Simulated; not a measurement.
# CH3Cl3OSn: single points with varied inputs

How do the results and run time of CH3Cl3OSn respond when the settings are drawn wide?

Method: the settings change from run to run; program: unnamed code, Gaussian basis.

### 1 The molecule

The geometry comes from an earlier relaxation with PBE0-D4 in a triple-zeta def2 set; it is a stationary point, not always the lowest conformer. Sn takes a core potential in def2 sets; no spin-orbit term is included.

SMILES `C[O][Sn]([Cl])([Cl])[Cl]`, 9 atoms, charge 0, spin multiplicity 1.

Atoms are counted from 1 here; the program's logs count them from 0.

Bond lengths: C1–O2 1.418 Å, C1–H7 1.092 Å, C1–H8 1.095 Å, C1–H9 1.095 Å, O2–Sn3 1.931 Å, Sn3–Cl4 2.298 Å, Sn3–Cl5 2.282 Å, Sn3–Cl6 2.298 Å. Angles: O2–C1–H7 106.9°, O2–C1–H8 112.0°, O2–C1–H9 112.0°, H7–C1–H8 108.4°, H7–C1–H9 108.4°, H8–C1–H9 109.0°, C1–O2–Sn3 119.9°, O2–Sn3–Cl4 110.1°, O2–Sn3–Cl5 107.2°, O2–Sn3–Cl6 109.9°, Cl4–Sn3–Cl5 110.7°, Cl4–Sn3–Cl6 108.3°, Cl5–Sn3–Cl6 110.7°.

### 2 PBE/def2-TZVPD

Set apart from the defaults: atoms shaken by 0.15 Å.

Contents of in.yaml:

```yaml
crystal:
  periodic: [false, false, false]
  atoms:
    - {symbol: C, position_ang: [0.134540, -1.262097, 0.525462]}
    - {symbol: O, position_ang: [0.990849, -0.129202, -0.024035]}
    - {symbol: Sn, position_ang: [-0.302610, 1.103282, -0.697456]}
    - {symbol: Cl, position_ang: [-1.827075, 0.212231, -1.921813]}
    - {symbol: Cl, position_ang: [1.443920, 2.211978, -2.030609]}
    - {symbol: Cl, position_ang: [-1.189621, 2.796942, 0.575257]}
    - {symbol: H, position_ang: [0.926074, -1.701701, 1.292762]}
    - {symbol: H, position_ang: [-0.519327, -1.837879, 0.523066]}
    - {symbol: H, position_ang: [-0.089851, -0.807390, 1.604247]}
basis:
  gaussian: {orbitals: def2-TZVPD}
hamiltonian: {xc: {name: PBE}}
output: {forces: true}
```

Run with:

```bash
$ dft run in.yaml --threads 4 --pin off --events-out ev --progress --plain --max-ram 11315MiB
```

What it wrote (excerpt; [...] marks lines left out):

```text
Functional definition: PBE
  name "PBE"
  cite "Perdew, Burke & Ernzerhof, Phys. Rev. Lett. 77, 3865 (1996) doi:10.1103/PhysRevLett.77.3865"
  parent pbe
[...]
1755 factors; their error is unknown
[...]
mean field -46515.55741588 eV, -1709.4152056563 hartree, gradient 3.3e-5 eV, S^2 0.000000; 0 other end points of the search recorded, 0 dependent functions left out
[...]
reference -46515.55749669 eV, -1709.4152086260 hartree; 45, 45 occupied and 253, 253 virtual orbitals, 1755 factors
Total energy: -46515.55749669 eV, -1709.4152086260 hartree
Atom 0 at     0.134540    -1.262097     0.525462 Å, force    14.718767    10.735786     8.538091 eV/Å
Atom 1 at     0.990849    -0.129202    -0.024035 Å, force    -1.391920    -2.729926    -0.395793 eV/Å
Atom 2 at    -0.302610     1.103282    -0.697456 Å, force     3.068090     3.489740    -0.309285 eV/Å
Atom 3 at    -1.827075     0.212231    -1.921813 Å, force    -2.499196    -1.484107    -1.853026 eV/Å
Atom 4 at     1.443920     2.211978    -2.030609 Å, force    -0.956516    -0.319895     0.454649 eV/Å
Atom 5 at    -1.189621     2.796942     0.575257 Å, force    -0.207010     0.108223     0.407910 eV/Å
Atom 6 at     0.926074    -1.701701     1.292762 Å, force    -0.506169    -0.632200    -2.214844 eV/Å
Atom 7 at    -0.519327    -1.837879     0.523066 Å, force   -11.238093    -9.392290    -3.177726 eV/Å
Atom 8 at    -0.089851    -0.807390     1.604247 Å, force    -0.987953     0.224670    -1.449977 eV/Å
Dipole moment:    -0.452296    -0.524985     0.398670 e Å
```

Run time: 6 s. Hardware: 4 threads of Arm Neoverse V1, shared host; peak memory 0.58 GiB.

Largest force 20.120 eV/Å, dipole 3.84 D.

### 3 PBE-QIDH/def2-SVPD

This run has finite nuclei.

Contents of in.yaml:

```yaml
crystal:
  periodic: [false, false, false]
  atoms:
    - {symbol: C, position_ang: [0.274995, -1.227858, 0.899769]}
    - {symbol: O, position_ang: [0.907154, -0.380183, -0.044584]}
    - {symbol: Sn, position_ang: [-0.080232, 1.069564, -0.850918]}
    - {symbol: Cl, position_ang: [-1.893427, 0.246066, -1.997338]}
    - {symbol: Cl, position_ang: [1.346125, 2.149829, -2.267633]}
    - {symbol: Cl, position_ang: [-0.844911, 2.498022, 0.778567]}
    - {symbol: H, position_ang: [1.020623, -1.958492, 1.219208]}
    - {symbol: H, position_ang: [-0.573182, -1.766990, 0.464140]}
    - {symbol: H, position_ang: [-0.068544, -0.676258, 1.781589]}
basis:
  gaussian: {orbitals: def2-SVPD, nuclear_model: gaussian}
hamiltonian: {xc: {name: PBE-QIDH}}
output: {forces: true}
```

Same command.

What it wrote (excerpt; [...] marks lines left out):

```text
Functional definition: PBE-QIDH
  name "PBE-QIDH"
  cite "Brémond, Sancho-García, Pérez-Jiménez & Adamo, J. Chem. Phys. 141, 031101 (2014) doi:10.1063/1.4890314"
  cite "Perdew, Burke & Ernzerhof, Phys. Rev. Lett. 77, 3865 (1996) doi:10.1103/PhysRevLett.77.3865"
[...]
1822 factors; integrals over basis functions are off by at most 8.8e-4 eV
[...]
mean field -46481.24614421 eV, -1708.1542896794 hartree, gradient 9.0e-6 eV, S^2 0.000000; 0 other end points of the search recorded, 0 dependent functions left out
21 core orbitals not correlated: weight in the atoms' cores, before any rotation towards them, 1.000 or more for the frozen orbitals, at most 0.000 for the correlated occupied ones
reference -46481.24616187 eV, -1708.1542903285 hartree; 24, 24 occupied and 135, 135 virtual orbitals, 1822 factors
second order -27.57889550 eV of doubles, -0.00000000 eV of singles
[...]
Total energy: -46490.43912704 eV, -1708.4921255672 hartree
Atom 0 at     0.274995    -1.227858     0.899769 Å, force     0.180806     0.041638    -0.104534 eV/Å
Atom 1 at     0.907154    -0.380183    -0.044584 Å, force     0.023493    -0.316710     0.251186 eV/Å
Atom 2 at    -0.080232     1.069564    -0.850918 Å, force     0.018543    -0.029504     0.016674 eV/Å
Atom 3 at    -1.893427     0.246066    -1.997338 Å, force    -0.305104    -0.124758    -0.183807 eV/Å
Atom 4 at     1.346125     2.149829    -2.267633 Å, force     0.262422     0.199323    -0.261573 eV/Å
Atom 5 at    -0.844911     2.498022     0.778567 Å, force    -0.137897     0.237203     0.260763 eV/Å
Atom 6 at     1.020623    -1.958492     1.219208 Å, force     0.032906    -0.053641     0.031402 eV/Å
Atom 7 at    -0.573182    -1.766990     0.464140 Å, force    -0.057987    -0.020695    -0.058055 eV/Å
Atom 8 at    -0.068544    -0.676258     1.781589 Å, force    -0.017181     0.067144     0.047944 eV/Å
Dipole moment:    -0.056872    -0.242838     0.221727 e Å
```

Run time: 17 s. Hardware: 4 threads of Arm Neoverse V1, shared host; peak memory 0.72 GiB.

Largest force 0.421 eV/Å, dipole 1.60 D.

### 4 HF/ANO-RCC-VTZP

This run has charge +1, multiplicity 2, the search for lower states set to full.

Changes to in.yaml since step 3:

```diff
@@ -13,4 +13,7 @@
 basis:
-  gaussian: {orbitals: def2-SVPD, nuclear_model: gaussian}
-hamiltonian: {xc: {name: PBE-QIDH}}
+  gaussian: {orbitals: ANO-RCC-VTZP}
+total_charge: 1
+magnetization: {spin_polarized: true, initial_magnetization: 1}
+hamiltonian: {xc: {name: HF}}
+scf: {lower_state_search: full}
 output: {forces: true}
```

The command is unchanged.

What it wrote (excerpt; [...] marks lines left out):

```text
Functional definition: HF
  name "HF"
  cite "Fock, Z. Phys. 61, 126 (1930) doi:10.1007/BF01340294"
  parent pbe
[...]
1784 factors; integrals over basis functions are off by at most 1.0e-3 eV
[...]
mean field -208736.29911259 eV, -7670.9175058425 hartree, gradient 1.8e-5 eV, S^2 0.761703; 5 other end points of the search recorded, 0 dependent functions left out
[...]
reference -208736.29911259 eV, -7670.9175058425 hartree; 59, 58 occupied and 213, 214 virtual orbitals, 1784 factors
Total energy: -208736.29911259 eV, -7670.9175058425 hartree
Relativity: scalar
Atom 0 at     0.274995    -1.227858     0.899769 Å, force     0.648273    -2.093754     1.502937 eV/Å
Atom 1 at     0.907154    -0.380183    -0.044584 Å, force     0.967351    -2.417666     1.595300 eV/Å
Atom 2 at    -0.080232     1.069564    -0.850918 Å, force    -2.661702     4.555615    -2.703588 eV/Å
Atom 3 at    -1.893427     0.246066    -1.997338 Å, force     0.708982    -0.173088     0.499946 eV/Å
Atom 4 at     1.346125     2.149829    -2.267633 Å, force    -0.133660    -0.508488     0.465290 eV/Å
Atom 5 at    -0.844911     2.498022     0.778567 Å, force     0.445583    -0.734403    -0.197513 eV/Å
Atom 6 at     1.020623    -1.958492     1.219208 Å, force    -0.336764     0.385429    -0.196430 eV/Å
Atom 7 at    -0.573182    -1.766990     0.464140 Å, force     0.241016     0.621373    -0.328877 eV/Å
Atom 8 at    -0.068544    -0.676258     1.781589 Å, force     0.120921     0.364984    -0.637065 eV/Å
Dipole moment:     0.335521    -1.249417     0.894496 e Å
```

It took 2.2 min on 4 threads of Arm Neoverse V1, shared host; peak memory 1.8 GiB.

Largest force 5.929 eV/Å, ⟨S²⟩ 0.762.

### 5 SVWN5/x2c-TZVPPall

This run has charge -1, multiplicity 2, the search for lower states set to light.

Changes to in.yaml since step 4:

```diff
@@ -13,7 +13,6 @@
 basis:
-  gaussian: {orbitals: ANO-RCC-VTZP}
-total_charge: 1
+  gaussian: {orbitals: x2c-TZVPPall}
+total_charge: -1
 magnetization: {spin_polarized: true, initial_magnetization: 1}
-hamiltonian: {xc: {name: HF}}
-scf: {lower_state_search: full}
-output: {forces: true}
+hamiltonian: {xc: {name: SVWN5}}
+scf: {lower_state_search: light}
```

Same command.

What it wrote:

```text
Functional definition: SVWN5
  name "SVWN5"
  cite "Dirac, Proc. Camb. Phil. Soc. 26, 376 (1930) doi:10.1017/S0305004100016108"
  cite "Slater, Phys. Rev. 81, 385 (1951) doi:10.1103/PhysRev.81.385"
  cite "Vosko, Wilk & Nusair, Can. J. Phys. 58, 1200 (1980) doi:10.1139/p80-159"
  exchange = slater_x
  correlation = vwn5_c
1967 factors; their error is unknown
mean field evaluation 1: about -208586.4074 eV, gradient 3.6e1 eV
mean field evaluation 2: about -208550.7154 eV, gradient 9.9e1 eV
mean field evaluation 4: about -208591.7568 eV, gradient 7.4e0 eV
mean field evaluation 8: about -208591.9361 eV, gradient 2.9e-1 eV
mean field evaluation 16: about -208591.9074 eV, gradient 3.7e-3 eV
mean field -208591.90738790 eV, -7665.6112078323 hartree, gradient 5.9e-5 eV, S^2 0.750352; 0 other end points of the search recorded, 0 dependent functions left out
reference -208591.90743207 eV, -7665.6112094556 hartree; 60, 59 occupied and 230, 231 virtual orbitals, 1967 factors
Total energy: -208591.90743207 eV, -7665.6112094556 hartree
Relativity: scalar
```

It took 4.3 s on 4 threads of Arm Neoverse V1, shared host; peak memory 0.6 GiB.

⟨S²⟩ 0.750.

### 6 wB97X/def2-SVP

Options: charge -1, multiplicity 2.

Changes to in.yaml since step 5:

```diff
@@ -13,6 +13,6 @@
 basis:
-  gaussian: {orbitals: x2c-TZVPPall}
+  gaussian: {orbitals: def2-SVP}
 total_charge: -1
 magnetization: {spin_polarized: true, initial_magnetization: 1}
-hamiltonian: {xc: {name: SVWN5}}
-scf: {lower_state_search: light}
+hamiltonian: {xc: {name: wB97X}}
+output: {forces: true}
```

The command is unchanged.

What it wrote (excerpt; [...] marks lines left out):

```text
Functional definition: wB97X
  name "wB97X"
  cite "Chai & Head-Gordon, J. Chem. Phys. 128, 084106 (2008) doi:10.1063/1.2834918"
  cite "Becke, J. Chem. Phys. 107, 8554 (1997) doi:10.1063/1.475007"
[...]
  # The coefficients of nought are those of the uniform gas.
[...]
      + exact_x_lr(omega)
[...]
      + integral(e_c_pw_opposite_spin*poly(b97_u_opposite, 1, cos1, cos2, cos3, cos4))
1248 factors; integrals over basis functions are off by at most 1.2e-3 eV
288 factors; integrals over basis functions are off by at most 6.5e-6 eV
[...]
mean field -46522.48369682 eV, -1709.6697417861 hartree, gradient 7.9e-5 eV, S^2 0.755178; 0 other end points of the search recorded, 0 dependent functions left out
[...]
reference -46522.48366522 eV, -1709.6697406250 hartree; 46, 45 occupied and 77, 78 virtual orbitals, 1248 factors
Total energy: -46522.48366522 eV, -1709.6697406250 hartree
Atom 0 at     0.274995    -1.227858     0.899769 Å, force     0.957069     0.728986    -0.970998 eV/Å
Atom 1 at     0.907154    -0.380183    -0.044584 Å, force     1.066466    -2.614689     1.734690 eV/Å
Atom 2 at    -0.080232     1.069564    -0.850918 Å, force    -0.086829     0.126624    -0.072633 eV/Å
Atom 3 at    -1.893427     0.246066    -1.997338 Å, force    -2.812222    -1.499063    -1.739491 eV/Å
Atom 4 at     1.346125     2.149829    -2.267633 Å, force     2.482163     1.652282    -2.279526 eV/Å
Atom 5 at    -0.844911     2.498022     0.778567 Å, force    -1.124016     2.118546     2.720630 eV/Å
Atom 6 at     1.020623    -1.958492     1.219208 Å, force     0.130566    -0.447041     0.319026 eV/Å
Atom 7 at    -0.573182    -1.766990     0.464140 Å, force    -0.394040    -0.222994    -0.082955 eV/Å
Atom 8 at    -0.068544    -0.676258     1.781589 Å, force    -0.219156     0.157348     0.371258 eV/Å
Dipole moment:    -0.005652    -0.321904     0.267203 e Å
```

Wall time 11 s (4 threads of Arm Neoverse V1, shared host); peak memory 0.71 GiB.

Largest force 3.753 eV/Å, ⟨S²⟩ 0.755.

### 7 wPBEh/ANO-RCC-VTZP

Changes to in.yaml since step 6:

```diff
@@ -13,6 +13,3 @@
 basis:
-  gaussian: {orbitals: def2-SVP}
-total_charge: -1
-magnetization: {spin_polarized: true, initial_magnetization: 1}
-hamiltonian: {xc: {name: wB97X}}
-output: {forces: true}
+  gaussian: {orbitals: ANO-RCC-VTZP}
+hamiltonian: {xc: {name: wPBEh}}
```

Same command.

What it wrote (excerpt; [...] marks lines left out):

```text
Functional definition: wPBEh
  name "wPBEh"
  cite "Heyd, Scuseria & Ernzerhof, J. Chem. Phys. 118, 8207 (2003) doi:10.1063/1.1564060"
  cite "Krukau, Vydrov, Izmaylov & Scuseria, J. Chem. Phys. 125, 224106 (2006) doi:10.1063/1.2404663"
  cite "Heyd & Scuseria, J. Chem. Phys. 120, 7274 (2004) doi:10.1063/1.1668634"
  cite "Ernzerhof & Perdew, J. Chem. Phys. 109, 3313 (1998) doi:10.1063/1.476928"
  cite "Perdew, Burke & Ernzerhof, Phys. Rev. Lett. 77, 3865 (1996) doi:10.1103/PhysRevLett.77.3865"
  parent pbe
[...]
2502 factors; their error is unknown
117 factors; integrals over basis functions are off by at most 2.5e-6 eV
[...]
mean field -208872.23688912 eV, -7675.9131269878 hartree, gradient 2.4e-5 eV, S^2 0.000000; 0 other end points of the search recorded, 0 dependent functions left out
reference -208872.23697535 eV, -7675.9131301568 hartree; 59, 59 occupied and 213, 213 virtual orbitals, 2502 factors
Total energy: -208872.23697535 eV, -7675.9131301568 hartree
Relativity: scalar
```

Run time: 17 s. Hardware: 4 threads of Arm Neoverse V1, shared host; peak memory 1.4 GiB.

### 8 r2SCAN50/def2-TZVPP

This run has D3(BJ) with three-body dispersion.

Changes to in.yaml since step 7:

```diff
@@ -13,3 +13,4 @@
 basis:
-  gaussian: {orbitals: ANO-RCC-VTZP}
-hamiltonian: {xc: {name: wPBEh}}
+  gaussian: {orbitals: def2-TZVPP}
+hamiltonian: {xc: {name: r2SCAN50}, dispersion: d3bjatm}
+output: {forces: true}
```

Launched as before.

What it wrote (excerpt; [...] marks lines left out):

```text
Functional definition: r2SCAN50
  name "r2SCAN50"
  cite "Bursch, Neugebauer, Ehlert & Grimme, J. Chem. Phys. 156, 134105 (2022) doi:10.1063/5.0086040"
  cite "Furness, Kaplan, Ning, Perdew & Sun, J. Phys. Chem. Lett. 11, 8208 (2020) doi:10.1021/acs.jpclett.0c02405"
  cite "Furness, Kaplan, Ning, Perdew & Sun, J. Phys. Chem. Lett. 11, 9248 (2020) doi:10.1021/acs.jpclett.0c03077"
  parent r2scan
[...]
2091 factors; their error is unknown
[...]
mean field -46534.12455709 eV, -1710.0975355104 hartree, gradient 3.0e-5 eV, S^2 0.000000; 0 other end points of the search recorded, 0 dependent functions left out
[...]
reference -46534.12456487 eV, -1710.0975357965 hartree; 45, 45 occupied and 235, 235 virtual orbitals, 2091 factors
Total energy: -46534.24460135 eV, -1710.1019470556 hartree
Atom 0 at     0.274995    -1.227858     0.899769 Å, force     0.137703     0.032160    -0.079551 eV/Å
Atom 1 at     0.907154    -0.380183    -0.044584 Å, force    -0.663397     0.236020     0.064593 eV/Å
Atom 2 at    -0.080232     1.069564    -0.850918 Å, force     0.168998    -0.240398     0.132578 eV/Å
Atom 3 at    -1.893427     0.246066    -1.997338 Å, force     0.340005     0.147959     0.219521 eV/Å
Atom 4 at     1.346125     2.149829    -2.267633 Å, force    -0.262767    -0.189287     0.252852 eV/Å
Atom 5 at    -0.844911     2.498022     0.778567 Å, force     0.143052    -0.272206    -0.300336 eV/Å
Atom 6 at     1.020623    -1.958492     1.219208 Å, force    -0.258937     0.237576    -0.097957 eV/Å
Atom 7 at    -0.573182    -1.766990     0.464140 Å, force     0.277174     0.196192     0.111854 eV/Å
Atom 8 at    -0.068544    -0.676258     1.781589 Å, force     0.118169    -0.148016    -0.303554 eV/Å
Dipole moment:    -0.062025    -0.232724     0.215358 e Å
```

Wall time 14 s (4 threads of Arm Neoverse V1, shared host); peak memory 1.2 GiB.

Largest force 0.707 eV/Å, dipole 1.55 D.

### 9 revPBE/def2-mTZVP

Set apart from the defaults: multiplicity 3, D3(BJ) with three-body dispersion.

Changes to in.yaml since step 8:

```diff
@@ -13,4 +13,4 @@
 basis:
-  gaussian: {orbitals: def2-TZVPP}
-hamiltonian: {xc: {name: r2SCAN50}, dispersion: d3bjatm}
-output: {forces: true}
+  gaussian: {orbitals: def2-mTZVP}
+magnetization: {spin_polarized: true, initial_magnetization: 2}
+hamiltonian: {xc: {name: revPBE}, dispersion: d3bjatm}
```

The command is unchanged.

What it wrote (excerpt; [...] marks lines left out):

```text
Functional definition: revPBE
  name "revPBE"
  cite "Zhang & Yang, Phys. Rev. Lett. 80, 890 (1998) doi:10.1103/PhysRevLett.80.890"
  cite "Perdew, Burke & Ernzerhof, Phys. Rev. Lett. 77, 3865 (1996) doi:10.1103/PhysRevLett.77.3865"
[...]
1532 factors; their error is unknown
[...]
mean field -46527.03032861 eV, -1709.8368274227 hartree, gradient 3.0e-6 eV, S^2 2.002184; 10 other end points of the search recorded, 0 dependent functions left out
reference -46527.03039043 eV, -1709.8368296942 hartree; 46, 44 occupied and 108, 110 virtual orbitals, 1532 factors
Total energy: -46527.65408805 eV, -1709.8597501593 hartree
```

Wall time 32 s (4 threads of Arm Neoverse V1, shared host); peak memory 0.49 GiB.

⟨S²⟩ 2.002.

### 10 BLYP/def2-TZVP

Options: density fitting with def2-universal-jkfit, high accuracy, the search for lower states set to off.

Changes to in.yaml since step 9:

```diff
@@ -13,4 +13,6 @@
 basis:
-  gaussian: {orbitals: def2-mTZVP}
-magnetization: {spin_polarized: true, initial_magnetization: 2}
-hamiltonian: {xc: {name: revPBE}, dispersion: d3bjatm}
+  gaussian: {orbitals: def2-TZVP, fitting: {mean_field: def2-universal-jkfit}}
+hamiltonian: {xc: {name: BLYP}}
+accuracy: high
+scf: {lower_state_search: off}
+output: {forces: true}
```

Same command.

What it wrote (excerpt; [...] marks lines left out):

```text
Functional definition: BLYP
  name "BLYP"
  cite "Becke, Phys. Rev. A 38, 3098 (1988) doi:10.1103/PhysRevA.38.3098"
  cite "Lee, Yang & Parr, Phys. Rev. B 37, 785 (1988) doi:10.1103/PhysRevB.37.785"
[...]
808 factors; integrals over basis functions are off by at most 8.8e-1 eV
[...]
mean field -46536.10391070 eV, -1710.1702754140 hartree, gradient 1.9e-8 eV, S^2 0.000000; 0 other end points of the search recorded, 0 dependent functions left out
[...]
reference -46536.10397470 eV, -1710.1702777660 hartree; 45, 45 occupied and 196, 196 virtual orbitals, 808 factors
Total energy: -46536.10397470 eV, -1710.1702777660 hartree
Atom 0 at     0.274995    -1.227858     0.899769 Å, force    -0.265280    -0.391227     0.425572 eV/Å
Atom 1 at     0.907154    -0.380183    -0.044584 Å, force     0.890924    -0.274270    -0.122419 eV/Å
Atom 2 at    -0.080232     1.069564    -0.850918 Å, force    -0.121484     0.233579    -0.144432 eV/Å
Atom 3 at    -1.893427     0.246066    -1.997338 Å, force    -0.694441    -0.313945    -0.453457 eV/Å
Atom 4 at     1.346125     2.149829    -2.267633 Å, force     0.554240     0.393301    -0.529477 eV/Å
Atom 5 at    -0.844911     2.498022     0.778567 Å, force    -0.288209     0.562075     0.623755 eV/Å
Atom 6 at     1.020623    -1.958492     1.219208 Å, force     0.142764    -0.145678     0.065521 eV/Å
Atom 7 at    -0.573182    -1.766990     0.464140 Å, force    -0.152583    -0.124527    -0.044692 eV/Å
Atom 8 at    -0.068544    -0.676258     1.781589 Å, force    -0.065930     0.060692     0.179629 eV/Å
Dipole moment:    -0.034723    -0.246747     0.216359 e Å
Checks for a lower state left out: stability, starts, cluster_reference, orbital_swaps, neighbouring_geometries, increment
```

Wall time 4.2 s (4 threads of Arm Neoverse V1, shared host); peak memory 0.37 GiB.

Largest force 0.940 eV/Å, dipole 1.59 D.

### 11 All runs side by side

```csv
level,charge,multiplicity,geometry,functions,energy (eV),time
PBE/def2-TZVPD,0,1,shaken,298,-46515.557,6 s
PBE-QIDH/def2-SVPD,0,1,relaxed,180,-46490.439,17 s
HF/ANO-RCC-VTZP,1,2,relaxed,272,-208736.299,2.2 min
SVWN5/x2c-TZVPPall,-1,2,relaxed,290,-208591.907,4.3 s
wB97X/def2-SVP,-1,2,relaxed,123,-46522.484,11 s
wPBEh/ANO-RCC-VTZP,0,1,relaxed,272,-208872.237,17 s
r2SCAN50/def2-TZVPP,0,1,relaxed,280,-46534.245,14 s
revPBE/def2-mTZVP,0,3,relaxed,154,-46527.654,32 s
BLYP/def2-TZVP,0,1,relaxed,241,-46536.104,4.2 s
```

### 12 Results

```
                                         quantity                     value
                                             runs                         9
                                         quickest     BLYP/def2-TZVP, 4.2 s
                                          slowest  HF/ANO-RCC-VTZP, 2.2 min
spread of total energies, same state and geometry               162381.8 eV
                  dipole, same state and geometry            1.55 to 1.60 D
```

**Reading.** Run time spans a factor of 32, from BLYP/def2-TZVP to HF/ANO-RCC-VTZP. The jobs differ in tasks and options as well as level. The totals spread over 162382 eV; they can't be compared across methods or bases. Some of these runs are scalar-relativistic and others not, which shifts the totals of all-electron atoms past neon by several eV an atom and more; core potentials, where a basis has them, take the core out of the total altogether. At the PBE0-D4/def2-TZVP geometry and in the same state, the sound runs without point charges leave forces up to 0.94 eV/Å (BLYP/def2-TZVP), against 20.1 eV/Å where the atoms were moved. At that geometry and state the dipole changes by 3 % between the lowest and highest value.
